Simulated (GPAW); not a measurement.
Crystal: HfB.

```
Hf B
1.0
     0.00000    2.31000    2.31000
     2.31000    0.00000    2.31000
     2.31000    2.31000    0.00000
Hf B
1 1
Direct
  0.50000 0.50000 0.50000
  0.00000 0.00000 0.00000
```

Base run:

- Program: GPAW 26.7.0
- Functional: r2SCAN
- Potentials or basis: GPAW PAW data sets (gpaw-data 1.2.1)
- Cutoff: 800 eV
- Basis: pw
- k mesh: 10 × 10 × 10
- Occupations: fermi-dirac, width 0.05 eV
- Spin: no spin polarisation
- Hubbard terms: Hf d U = 4 eV

Its results: band gap on the k mesh none (metal or under the smearing width); pressure 46.8 GPa.

Question: After a change of settings the same cell gave: band gap on the k mesh none (metal or under the smearing width); pressure 54.7 GPa. Which change was it?
A. hubbard terms from Hf d U = 4 eV to none
B. hubbard terms from Hf d U = 4 eV to Hf d U = 6 eV
C. hubbard terms from Hf d U = 4 eV to Hf d U = 3 eV

Answer: B.

Caveats: the pressure on the cell as given is tens of GPa; the PAW data sets were made with another functional, which shifts forces and pressure a little; U without spin polarisation on a metal has little footing; the U is typed as a test and isn't derived for this compound.

Wall-clock times with 2 atoms in the input: r2SCAN single point, 65 s; r2SCAN+U single point (7 runs), 66 to 77 s each. They ran on one thread of Arm Neoverse V2. This isn't a like-for-like benchmark. The hosts were shared, so the times are rough.
